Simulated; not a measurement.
# HfNi: moment against volume, part 3 of 4

Aim: scale the cell of HfNi and follow its moments, with and without spin polarisation. The runs shown use PAW.

DFT PBEsol; a Materials Project cell. Earlier steps stand in the parts before.

## Step 18: Volume scaled by 0.96, start moments a quarter as large, PAW

Contents of input.yaml:

```yaml
crystal:
  lattice:
    - [1.5792932176, -4.8504867779, 0.0]
    - [1.5792932176, 4.8504867779, 0.0]
    - [0.0, 0.0, 3.9803611682]
  atoms:
    - { symbol: Hf, position: [0.8610144, 0.1389856, 0.75], spin: 0.15 }
    - { symbol: Hf, position: [0.1389856, 0.8610144, 0.25], spin: 0.15 }
    - { symbol: Ni, position: [0.58425451, 0.41574549, 0.75], spin: 0.375 }
    - { symbol: Ni, position: [0.41574549, 0.58425451, 0.25], spin: 0.375 }
magnetization:
  spin_polarized: true
kpoints:
  mp_grid: { grid: [9, 9, 7] }
scf:
  occupations: { method: fermi_dirac, width: 0.08 }
  lower_state_search: "off"
hamiltonian:
  xc: pbesol
  pseudopotentials: { kind: paw }
output:
  forces: true
  stress: true
  eigenvalues: true
  write_density: true
  write_potential: true
  elf: true
  volumetric_format: npy
```

Run with:

```bash
$ dft run input.yaml --threads 2 --pin off --max-ram 6144MiB --backend cpu --events-out ev --progress --plain --runs-dir out
```

What it wrote:

```text
Engine: dft
Pseudopotentials: kind: paw
Pseudopotential: Hf, paw, valence charge 26, recommended cutoff 420 eV (normal)
Pseudopotential: Ni, paw, valence charge 18, recommended cutoff 420 eV (normal)
Functional definition: PBEsol
  exchange = pbesol_x
  correlation = pbesol_c
Crystal: 4 atoms, lattice volume = 60.982 Å³
Basis set: ecut = 420 eV, 1225 PW (Γ), exchange–correlation on 72×72×54 points (8 copies of the dense FFT grid, shifted against one another)
Bands: 54, of which v1, the nominal top of the filled ones, is band 44 counted from 1 (43 counted from 0)
Symmetry: 8 space group operations
Space group: Cmcm (ITA 63), of the structure as read, at distance tolerance 3.9e-5 Å
Magnetic group: BNS 63.457 (UNI 555), of the structure as read, at distance tolerance 3.9e-5 Å
k-points: 100 of 567
Non-local potential: Hf, projectors of the file, l = 0: 3, l = 1: 2, l = 2: 2, l = 3: 3
Non-local potential: Ni, projectors of the file, l = 0: 3, l = 1: 2, l = 2: 3, l = 3: 1
PAW form: soft (Blöchl's): semilocal exchange-correlation on the pseudo side does not see the compensation charge
PAW frozen core: Hf, regenerated for the run's functional, and the local potential with it (the file was generated under x = pbe(κ = 0.804, μ = 0.2195149727645171), c = pbe(β = 0.06672455060314922))
PAW frozen core: Ni, regenerated for the run's functional, and the local potential with it (the file was generated under x = pbe(κ = 0.804, μ = 0.2195149727645171), c = pbe(β = 0.06672455060314922))
PAW one-centre angular grid: Hf, 590 points (default); XC on 64 Gauss nodes
PAW one-centre angular grid: Ni, 590 points (default); XC on 64 Gauss nodes
Initial density: superposition of atomic densities (chi_scale 0.1, normalization cell)
Starting moments: Σ|m| = 1.05 μB on 4 of 4 sites
Initial wavefunctions: pseudopotential atomic-orbital guess
Functional: x = pbesol(κ = 0.804, μ = 0.12345679012345678), c = pbesol(β = 0.046)
SCF iter   1: F=—  HF=-42810.081693 eV  |F-HF|=—  |Δ(HF+E_count)|=         —  Δρ=8.46e-2 (↑4.64e-2 ↓8.46e-2)  dr2=1.33e1  dr2_m=3.97e-1  M=0.112 μB ∫|m|=0.136 μB  β_m=0.30  ethr=3.10e-3  ⟨swp⟩=5.3  Hψ=32490  notcnv=0  defer=109
preconditioner: auto → Kerker (q_TF=auto, 2.900 Å⁻¹)  [metal: Δε(μ)=0.012 eV  Ē_g=14.534 eV  σ=0.080 eV  W_gap=0.04  n_scr=26 (ndim 8)  ℏωp=39.2 eV  f_vac=0.000  D(μ)=2.24/eV (n_scr^D=12)]
spin=Collinear: Kerker preconditioning applied to the charge; magnetization (m = ρ↑ − ρ↓) channel mixes plain (no charge-response kernel on spin).
SCF iter   2: F=—  HF=-42808.953705 eV  |F-HF|=—  |Δ(HF+E_count)|=    1.13e0  Δρ=4.67e-2 (↑4.67e-2 ↓2.33e-2)  dr2=2.13e0  dr2_m=1.80e-1  M=0.103 μB ∫|m|=0.170 μB  β_m=0.30  ethr=3.10e-3  ⟨swp⟩=3.0  Hψ=17961  notcnv=0  defer=356
SCF iter   3: F=—  HF=-42808.576979 eV  |F-HF|=—  |Δ(HF+E_count)|=   3.77e-1  Δρ=3.05e-2 (↑2.03e-2 ↓3.05e-2)  dr2=2.49e0  dr2_m=1.17e-1  M=0.070 μB ∫|m|=0.124 μB  β_m=0.30  ethr=2.42e-3  ⟨swp⟩=2.1  Hψ=16256  notcnv=0  defer=348
SCF iter   4: F=—  HF=-42808.062256 eV  |F-HF|=—  |Δ(HF+E_count)|=   5.15e-1  Δρ=3.17e-2 (↑3.17e-2 ↓1.53e-2)  dr2=1.08e0  dr2_m=5.41e-2  M=0.071 μB ∫|m|=0.139 μB  β_m=0.30  ethr=2.42e-3  ⟨swp⟩=2.9  Hψ=16146  notcnv=0  defer=339
SCF iter   5: F=—  HF=-42808.025477 eV  |F-HF|=—  |Δ(HF+E_count)|=   3.68e-2  Δρ=1.24e-2 (↑1.24e-2 ↓5.30e-3)  dr2=4.67e-2  dr2_m=3.68e-2  M=0.050 μB ∫|m|=0.109 μB  β_m=0.30  ethr=1.23e-3  ⟨swp⟩=2.1  Hψ=13866  notcnv=0  defer=316
SCF iter   6: F=—  HF=-42808.047293 eV  |F-HF|=—  |Δ(HF+E_count)|=   2.18e-2  Δρ=1.23e-2 (↑1.23e-2 ↓3.34e-3)  dr2=1.02e-1  dr2_m=2.24e-2  M=0.038 μB ∫|m|=0.095 μB  β_m=0.30  ethr=5.31e-5  ⟨swp⟩=2.1  Hψ=20424  notcnv=0  defer=316
SCF iter   7: F=—  HF=-42808.025657 eV  |F-HF|=—  |Δ(HF+E_count)|=   2.16e-2  Δρ=1.10e-2 (↑1.92e-3 ↓1.10e-2)  dr2=5.96e-2  dr2_m=1.51e-2  M=0.027 μB ∫|m|=0.076 μB  β_m=0.30  ethr=5.31e-5  ⟨swp⟩=2.0  Hψ=14996  notcnv=0  defer=316
SCF iter   8: F=—  HF=-42808.030095 eV  |F-HF|=—  |Δ(HF+E_count)|=   4.44e-3  Δρ=9.46e-3 (↑1.93e-3 ↓9.46e-3)  dr2=5.29e-2  dr2_m=9.52e-3  M=0.020 μB ∫|m|=0.064 μB  β_m=0.30  ethr=5.31e-5  ⟨swp⟩=1.0  Hψ=11433  notcnv=0  defer=316
SCF iter   9: F=—  HF=-42808.039793 eV  |F-HF|=—  |Δ(HF+E_count)|=   9.70e-3  Δρ=5.61e-3 (↑1.21e-3 ↓5.61e-3)  dr2=1.17e-2  dr2_m=5.99e-3  M=0.015 μB ∫|m|=0.055 μB  β_m=0.30  ethr=5.31e-5  ⟨swp⟩=2.0  Hψ=15000  notcnv=0  defer=316
Mixer restart at iter 9: flushing history
spin-set hold released at iteration 9 (site moments contracting): the magnetisation degrees of freedom join the quasi-Newton model from the next iteration; the mixer history was flushed
SCF iter  10: F=—  HF=-42808.040149 eV  |F-HF|=—  |Δ(HF+E_count)|=   3.57e-4  Δρ=2.90e-3 (↑2.90e-3 ↓2.33e-3)  dr2=1.19e-4  dr2_m=3.79e-3  M=0.011 μB ∫|m|=0.047 μB  β_m=0.43  ethr=1.33e-5  ⟨swp⟩=1.7  Hψ=11274  notcnv=0  defer=316
SCF iter  11: F=—  HF=-42808.040785 eV  |F-HF|=—  |Δ(HF+E_count)|=   6.36e-4  Δρ=3.75e-3 (↑5.08e-4 ↓3.75e-3)  dr2=7.52e-3  dr2_m=1.93e-3  M=0.006 μB ∫|m|=0.036 μB  β_m=0.36  ethr=1.36e-7  ⟨swp⟩=3.0  Hψ=21414  notcnv=0  defer=316
SCF iter  12: F=—  HF=-42808.040539 eV  |F-HF|=—  |Δ(HF+E_count)|=   2.46e-4  Δρ=1.17e-3 (↑1.17e-3 ↓1.87e-4)  dr2=5.31e-4  dr2_m=1.75e-4  M=-0.000 μB ∫|m|=0.016 μB  β_m=0.72  ethr=1.36e-7  ⟨swp⟩=2.5  Hψ=20500  notcnv=0  defer=316
SCF iter  13: F=—  HF=-42808.040642 eV  |F-HF|=—  |Δ(HF+E_count)|=   1.02e-4  Δρ=6.33e-4 (↑6.33e-4 ↓3.53e-4)  dr2=4.44e-4  dr2_m=1.11e-5  M=-0.001 μB ∫|m|=0.005 μB  β_m=0.75  ethr=1.36e-7  ⟨swp⟩=2.0  Hψ=18062  notcnv=0  defer=316
SCF iter  14: F=—  HF=-42808.040608 eV  |F-HF|=—  |Δ(HF+E_count)|=   3.33e-5  Δρ=4.86e-5 (↑4.86e-5 ↓1.68e-5)  dr2=1.15e-6  dr2_m=4.29e-7  M=-0.000 μB ∫|m|=0.002 μB  β_m=0.64  ethr=1.36e-7  ⟨swp⟩=2.0  Hψ=15997  notcnv=0  defer=316
SCF iter  15: F=—  HF=-42808.040598 eV  |F-HF|=—  |Δ(HF+E_count)|=   1.04e-5  Δρ=4.97e-5 (↑2.80e-5 ↓4.97e-5)  dr2=1.58e-6  dr2_m=1.57e-7  M=-0.000 μB ∫|m|=0.001 μB  β_m=0.81  ethr=1.31e-9  ⟨swp⟩=2.8  Hψ=20415  notcnv=0  defer=316
iter 16 did not close the SCF: its close was put off for a magnetic moment that had not settled (scf_convergence_deferred on its scf_iter line)
SCF iter  16: F=-42808.040598 eV  HF=-42808.040598 eV  |F-HF|=8.37e-8  |Δ(HF+E_count)|=   4.10e-7  Δρ=1.50e-5 (↑5.32e-6 ↓1.50e-5)  dr2=7.74e-8  dr2_m=3.56e-8  M=-0.000 μB ∫|m|=0.000 μB  β_m=0.85  ethr=1.14e-10  ⟨swp⟩=14.1  Hψ=83580  notcnv=0
iter 17 did not close the SCF: its close was put off for a magnetic moment that had not settled (scf_convergence_deferred on its scf_iter line)
SCF iter  17: F=-42808.040598 eV  HF=-42808.040598 eV  |F-HF|=3.17e-8  |Δ(HF+E_count)|=   1.63e-8  Δρ=5.88e-6 (↑5.88e-6 ↓3.04e-6)  dr2=3.73e-8  dr2_m=1.59e-9  M=-0.000 μB ∫|m|=0.000 μB  β_m=0.93  ethr=8.79e-11  ⟨swp⟩=7.1  Hψ=73011  notcnv=0
iter 18 did not close the SCF: its close was put off for a magnetic moment that had not settled (scf_convergence_deferred on its scf_iter line)
SCF iter  18: F=-42808.040598 eV  HF=-42808.040598 eV  |F-HF|=1.25e-9  |Δ(HF+E_count)|=  1.89e-10  Δρ=1.27e-6 (↑1.27e-6 ↓3.54e-7)  dr2=8.03e-10  dr2_m=2.39e-10  M=-0.000 μB ∫|m|=0.000 μB  β_m=0.96  ethr=4.24e-11  ⟨swp⟩=6.2  Hψ=63760  notcnv=0
SCF iter  19: F=-42808.040598 eV  HF=-42808.040598 eV  |F-HF|=0.00e0  |Δ(HF+E_count)|=    0.00e0  Δρ=2.15e-7 (↑2.15e-7 ↓1.84e-7)  dr2=3.32e-12  dr2_m=2.12e-11  M=-0.000 μB ∫|m|=0.000 μB  ethr=1.00e-12  ⟨swp⟩=5.7  Hψ=61571  notcnv=0
WARN: the starting moments were not kept: the SCF closed with an absolute magnetisation of 1.1e-5 μB, where they sum to 1.05 μB in size (4 sites). That is at most 0.1 of that sum. Measured as dr2_m measures the in/out step, that magnetisation stands 2.7e-11 eV from none, at or under the dr2_threshold of 1.0e-7 eV: it is no larger than a step whose dr2_m would equal this threshold. The system may hold no moment; this SCF shows only that its start led to no more than that. To try another start: raise the starting moments (crystal.atoms[].spin, magnetization.per_species, magnetization.initial_magnetization, or on a non-collinear deck that types none of these the spinor_matrix: blocks that start its atoms; where the total moment is fixed, keep their sum and leave initial_magnetization as it is; typed ones take the place of any that the run laid by itself, positive ones on a crystal's lanthanoids without a Hubbard term where scf.initial_density.shell_occupations: [] is typed) or, if the notice of its spin-set hold's release reads "site moments contracting" or "site moments show no strong build", lengthen the hold (scf.mixing.spin_hold: { on: { confirm: 4 } }). Each may lead to a state that holds a moment. A second SCF, from the converged charge density, with the starting moments and any scf.initial_density.shell_occupations laid on it anew, would have followed, and was not run: the deck does not ask for one (magnetization.retry_lost_moments is false, the default). To let it run, set magnetization.retry_lost_moments: true and run the deck again, where that key's refused combinations let it; where memory then withholds it, that run's warning says so.
SCF 1 converged in 19 iterations: F = -42808.040598 eV  dr2 = 3.32e-12
SCF converged after 19 iterations
Magnetization: -0.0000 μB (44.0000 up, 44.0000 down)
Absolute magnetization: 0.0000 μB (∫|ρ↑−ρ↓|, with the PAW one-centre terms)
Spin contamination: 0.0000 ħ² per cell (⟨S²⟩ above its minimum at these occupations)
Per-site moments (μB) at R_I (Å): [(-1.3094141105789367e-6, 1.0706650474879131), (-1.3094141110641976e-6, 1.0706650474879131), (1.6374204350852387e-6, 1.0623831515461386), (1.6374204352855296e-6, 1.0623831515461386)]
Free energy (F): -42808.040598 eV
Harris-Foulkes:  -42808.040598 eV  (|F-HF|=0.00e0)
Internal energy: -42807.988685 eV  (E = F + TS)
E sigma→0 (E₀):  -42808.014641 eV
Entropy (-TS):   -0.051914 eV (-12.978 meV/atom)
Fermi energy:    21.154997 eV
--- Per-component energies (eV) ---
  E_band       = -332.330491
  E_kinetic    = 1423.298943
  E_local      = -16551.470285  (includes V_loc(G=0)·N_el)
  E_nonlocal   = -1210.472628
  E_hartree    = 7483.622894
  E_xc         = -769.066784
  E_vxc        = -756.668256  (∫ρ·V_xc dr)
  E_paw        = -16801.531363  (= ΣΔE_a)
  E_vpaw       = 1795.735101  (= ΣTr[D̂ρ^β])
  E_aug_tail   = 0.000951  (compensation charges beyond the density's cutoff)
  E_ewald      = -16385.267174
  E_core_change = 2.896761  (= ΣΔE_core)
  E_smearing   = -0.051914  (= −TS)
  E_closure    = 0.000000  (closes the sum)
  Σ components = -42808.040598   (vs F -42808.040598, Δ=0.00e0)
--- Forces (eV/Å), atoms counted from 1 ---
  atom   1  Hf     0.00000000     0.21628613     0.00000000
  atom   2  Hf     0.00000000    -0.21628613     0.00000000
  atom   3  Ni     0.00000000     0.03177105     0.00000000
  atom   4  Ni     0.00000000    -0.03177105     0.00000000
  max |Σ_I F_I| component: 0.00e0 eV/Å
--- Stress (GPa, compression-positive) ---
        6.095390       0.000000       0.000000
        0.000000       4.474127       0.000000
        0.000000       0.000000       5.974831
  P = ⅓ Tr σ = 5.5148 GPa (55.148 kbar)
--- Band table (eV; the first three rows and the last of 200) ---
  k-point 0 ↑: bands = ["-82.1887", "-82.1814", "-42.7953", "-42.7496", "-42.7139", "-42.7004", "-42.6927", "-42.6860", "-40.5342", "-40.5023", "-9.3988", "-9.3585", "-9.1256", "-9.0599", "-9.0384", "-9.0001", "9.4946", "9.4990", "9.5044", "9.5076", "9.5273", "9.5279", "9.5287", "9.5291", "9.5326", "9.5397", "9.5452", "9.5501", "9.5502", "9.5539", "12.7245", "16.5810", "16.7600", "17.3159", "17.3551", "18.1379", "18.7329", "18.8020", "18.9342", "19.1452", "19.2894", "19.4654", "20.7955", "21.6811", "21.9507", "22.5123", "23.6098", "24.0728", "24.2111", "25.4138", "25.6637", "26.1925", "26.5379", "28.1740"]
  k-point 1 ↑: bands = ["-82.1883", "-82.1818", "-42.7947", "-42.7547", "-42.7104", "-42.7000", "-42.6931", "-42.6864", "-40.5316", "-40.5029", "-9.3815", "-9.3590", "-9.1474", "-9.0574", "-9.0544", "-9.0036", "9.4935", "9.4939", "9.5070", "9.5089", "9.5247", "9.5257", "9.5295", "9.5296", "9.5336", "9.5419", "9.5468", "9.5475", "9.5515", "9.5541", "12.9964", "16.6269", "16.7462", "17.4655", "17.6060", "18.2239", "18.6082", "18.7964", "19.0415", "19.1502", "19.1954", "19.2563", "21.0585", "21.1663", "21.8602", "22.3136", "23.4908", "23.5770", "23.9988", "25.5762", "25.9426", "26.2923", "26.4369", "28.5868"]
  k-point 2 ↑: bands = ["-82.1873", "-82.1828", "-42.7923", "-42.7657", "-42.7034", "-42.6989", "-42.6941", "-42.6879", "-40.5251", "-40.5053", "-9.3546", "-9.3360", "-9.1992", "-9.0998", "-9.0503", "-9.0131", "9.4875", "9.4907", "9.5073", "9.5123", "9.5206", "9.5227", "9.5308", "9.5311", "9.5381", "9.5415", "9.5421", "9.5513", "9.5520", "9.5557", "13.7692", "16.6534", "16.7765", "17.6999", "18.1665", "18.2829", "18.4527", "18.5829", "19.0374", "19.1816", "19.3004", "19.3156", "20.0239", "21.3541", "21.7413", "21.8423", "22.8031", "23.4440", "23.6190", "25.1266", "26.0581", "26.4357", "27.0134", "28.8561"]
  k-point 99 ↓: bands = ["-82.1858", "-82.1842", "-42.7875", "-42.7784", "-42.6973", "-42.6963", "-42.6956", "-42.6916", "-40.5131", "-40.5109", "-9.4530", "-9.4385", "-9.0779", "-9.0659", "-9.0431", "-9.0211", "9.4910", "9.4918", "9.5046", "9.5092", "9.5224", "9.5260", "9.5272", "9.5276", "9.5329", "9.5404", "9.5494", "9.5507", "9.5537", "9.5570", "15.8170", "16.3763", "17.0440", "17.4855", "18.0720", "18.2775", "18.3880", "18.4372", "18.5631", "18.6793", "19.0864", "19.3125", "19.8908", "20.0473", "22.0610", "22.3306", "23.7074", "23.8562", "23.9310", "23.9925", "25.1925", "25.6845", "26.2337", "26.9207"]
```

It took 57 s on 2 threads of Arm Neoverse V2, shared host; peak memory 0.7 GiB.

Result: total moment 0.00 μB; site moments Hf1 0.00, Hf2 0.00, Ni3 0.00, Ni4 0.00 μB; pressure 5.51 GPa; no gap.

The fields are shown in the conventional cell of this run's space group, carried over from its grid by interpolation.

Density in a lattice plane of the grid's cell (edges 9.70 and 3.98 Å, at 0.000 of the third edge), which holds Hf and Ni.

Ten even steps from ' ' (0.13 e/Å³) to '@' (56.11 e/Å³):
```
      ::..          ..                          
    ..++==        --@@::                        
      ::..          ..                          
                                                
                            ..          ..::    
                          ::@@--        ==++..  
                            ..          ..::    
                                                
```
Columns run along the first of these edges and rows up along the second, over one cell in 24 and 8 even steps from the bottom left corner. Atoms in the plane (fractional): Hf at (0.14, 0.75), Hf at (0.86, 0.25), Ni at (0.42, 0.75), Ni at (0.58, 0.25).

ELF in the same plane.

Values, 6 rows by 12 columns:
```
0.19 0.76 0.83 0.22 0.23 0.50 0.19 0.42 0.27 0.32 0.34 0.36
0.19 0.76 0.83 0.22 0.23 0.50 0.19 0.42 0.27 0.32 0.34 0.36
0.23 0.11 0.19 0.23 0.50 0.23 0.33 0.23 0.50 0.23 0.19 0.11
0.19 0.36 0.34 0.32 0.27 0.42 0.19 0.50 0.23 0.22 0.83 0.76
0.19 0.36 0.34 0.32 0.27 0.42 0.19 0.50 0.23 0.22 0.83 0.76
0.23 0.11 0.19 0.23 0.50 0.23 0.33 0.23 0.50 0.23 0.19 0.11
```
Columns run along the first of these edges and rows up along the second, over one cell in 12 and 6 even steps from the bottom left corner. Atoms in the plane (fractional): Hf at (0.14, 0.75), Hf at (0.86, 0.25), Ni at (0.42, 0.75), Ni at (0.58, 0.25).

Both are smooth fields of the valence electrons: close to the nuclei they are not physical.

The highest ELF values outside the cores: 0.56 beside Ni, off the lines to its neighbours, 1.5 Å from Ni.

## Step 19: Volume scaled by 1.04, PAW

Contents of input.yaml:

```yaml
crystal:
  lattice:
    - [1.6219973452, -4.9816440598, 0.0]
    - [1.6219973452, 4.9816440598, 0.0]
    - [0.0, 0.0, 4.0879902322]
  atoms:
    - { symbol: Hf, position: [0.8610144, 0.1389856, 0.75], spin: 0.6 }
    - { symbol: Hf, position: [0.1389856, 0.8610144, 0.25], spin: 0.6 }
    - { symbol: Ni, position: [0.58425451, 0.41574549, 0.75], spin: 1.5 }
    - { symbol: Ni, position: [0.41574549, 0.58425451, 0.25], spin: 1.5 }
magnetization:
  spin_polarized: true
kpoints:
  mp_grid: { grid: [9, 9, 7] }
scf:
  occupations: { method: fermi_dirac, width: 0.08 }
  lower_state_search: "off"
hamiltonian:
  xc: pbesol
  pseudopotentials: { kind: paw }
output:
  forces: true
  stress: true
  eigenvalues: true
  populations: true
```

Run with:

```bash
$ dft run input.yaml --threads 2 --pin off --max-ram 6144MiB --backend cpu --events-out ev --progress --plain --runs-dir out
```

What it wrote (excerpt; [...] marks lines left out):

```text
[...]
[... 4 set-up lines as earlier in the session ...]
[...]
Crystal: 4 atoms, lattice volume = 66.064 Å³
Basis set: ecut = 420 eV, 1289 PW (Γ), exchange–correlation on 72×72×60 points (8 copies of the dense FFT grid, shifted against one another)
Bands: 56, of which v1, the nominal top of the filled ones, is band 44 counted from 1 (43 counted from 0)
[... 1 set-up line as earlier in the session ...]
[...]
WARN: the starting moments were not kept: the SCF closed with an absolute magnetisation of 9.0e-6 μB, where they sum to 4.2 μB in size (4 sites). That is at most 0.1 of that sum. Measured as dr2_m measures the in/out step, that magnetisation stands 9.0e-12 eV from none, at or under the [...]
  atom   3  Ni     0.00000000     0.11290280     0.00000000
  atom   4  Ni     0.00000000    -0.11290280     0.00000000
[...]
--- Stress (GPa, compression-positive) ---
       -6.278128       0.000000       0.000000
        0.000000      -8.476914       0.000000
        0.000000       0.000000      -7.472879
  P = ⅓ Tr σ = -7.4093 GPa (-74.093 kbar)
--- Band table (eV; the first three rows and the last of 200) ---
[...]
--- Löwdin populations: 4 sites ---
  site symbol       q [e]    m [muB]
     0     Hf     26.0066    -0.0000
     1     Hf     26.0066    -0.0000
     2     Ni     17.7069     0.0000
     3     Ni     17.7069     0.0000
  spilling = 0.006512 (of n_electrons = 88.000000)
```

Wall time 57 s (2 threads of Arm Neoverse V2, shared host); peak memory 0.72 GiB.

Result: total moment 0.00 μB; site moments Hf1 0.00, Hf2 0.00, Ni3 0.00, Ni4 0.00 μB; pressure -7.41 GPa; no gap.

## Step 20: Volume scaled by 1.04, no spin polarisation, PAW

Contents of input.yaml:

```yaml
crystal:
  lattice:
    - [1.6219973452, -4.9816440598, 0.0]
    - [1.6219973452, 4.9816440598, 0.0]
    - [0.0, 0.0, 4.0879902322]
  atoms:
    - { symbol: Hf, position: [0.8610144, 0.1389856, 0.75] }
    - { symbol: Hf, position: [0.1389856, 0.8610144, 0.25] }
    - { symbol: Ni, position: [0.58425451, 0.41574549, 0.75] }
    - { symbol: Ni, position: [0.41574549, 0.58425451, 0.25] }
kpoints:
  mp_grid: { grid: [9, 9, 7] }
scf:
  occupations: { method: fermi_dirac, width: 0.08 }
  lower_state_search: "off"
hamiltonian:
  xc: pbesol
  pseudopotentials: { kind: paw }
output:
  forces: true
  stress: true
  eigenvalues: true
  write_density: true
  write_potential: true
  elf: true
  volumetric_format: npy
```

Run with:

```bash
$ dft run input.yaml --threads 2 --pin off --max-ram 6144MiB --backend cpu --events-out ev --progress --plain --runs-dir out
```

What it wrote (excerpt; [...] marks lines left out):

```text
[...]
[... 4 set-up lines as earlier in the session ...]
[...]
Crystal: 4 atoms, lattice volume = 66.064 Å³
Basis set: ecut = 420 eV, 1289 PW (Γ), exchange–correlation on 72×72×60 points (8 copies of the dense FFT grid, shifted against one another)
[...]
  atom   1  Hf     0.00000000    -0.01654438     0.00000000
  atom   2  Hf     0.00000000     0.01654438     0.00000000
  atom   3  Ni     0.00000000     0.11297433     0.00000000
  atom   4  Ni     0.00000000    -0.11297433     0.00000000
[...]
--- Stress (GPa, compression-positive) ---
       -6.277641       0.000000       0.000000
        0.000000      -8.476656       0.000000
        0.000000       0.000000      -7.472195
  P = ⅓ Tr σ = -7.4088 GPa (-74.088 kbar)
--- Band table (eV; the first three rows and the last of 100) ---
[...]
```

It took 15 s on 2 threads of Arm Neoverse V2, shared host; peak memory 0.56 GiB.

Result: pressure -7.41 GPa; no gap.

The fields are shown in the conventional cell of this run's space group, carried over from its grid by interpolation.

Density in a lattice plane of the grid's cell (edges 9.96 and 4.09 Å, at 0.000 of the third edge), which holds Hf and Ni.

Ten even steps from ' ' (0.11 e/Å³) to '@' (51.23 e/Å³):
```
      ::..          ..                          
    ..++==        --@@::                        
      ::..          ..                          
                                                
                            ..          ..::    
                          ::@@--        ==++..  
                            ..          ..::    
                                                
```
Columns run along the first of these edges and rows up along the second, over one cell in 24 and 8 even steps from the bottom left corner. Atoms in the plane (fractional): Hf at (0.14, 0.75), Hf at (0.86, 0.25), Ni at (0.42, 0.75), Ni at (0.58, 0.25).

ELF in the same plane.

Ten even steps from ' ' (0.09) to '@' (0.82):
```
....##@@@@==  ==::::--::..========----::::::::--
..--@@@@@@%%..--..==%%==..--==::....--====------
....##@@@@==  ==::::--::..========----::::::::--
::    ....  ..**++--....--....--++**..  ....    
..--::::::::----========..::--::::==  ==@@@@##..
..------====--....::==--..==%%==..--..%%@@@@@@--
..--::::::::----========..::--::::==  ==@@@@##..
::    ....  ..**++--....--....--++**..  ....    
```
Columns run along the first of these edges and rows up along the second, over one cell in 24 and 8 even steps from the bottom left corner. Atoms in the plane (fractional): Hf at (0.14, 0.75), Hf at (0.86, 0.25), Ni at (0.42, 0.75), Ni at (0.58, 0.25).

Both are smooth fields of the valence electrons: close to the nuclei they are not physical.

The highest ELF values outside the cores: 0.56 beside Ni, off the lines to its neighbours, 1.5 Å from Ni.

(Part 3 of 4 ends here.)
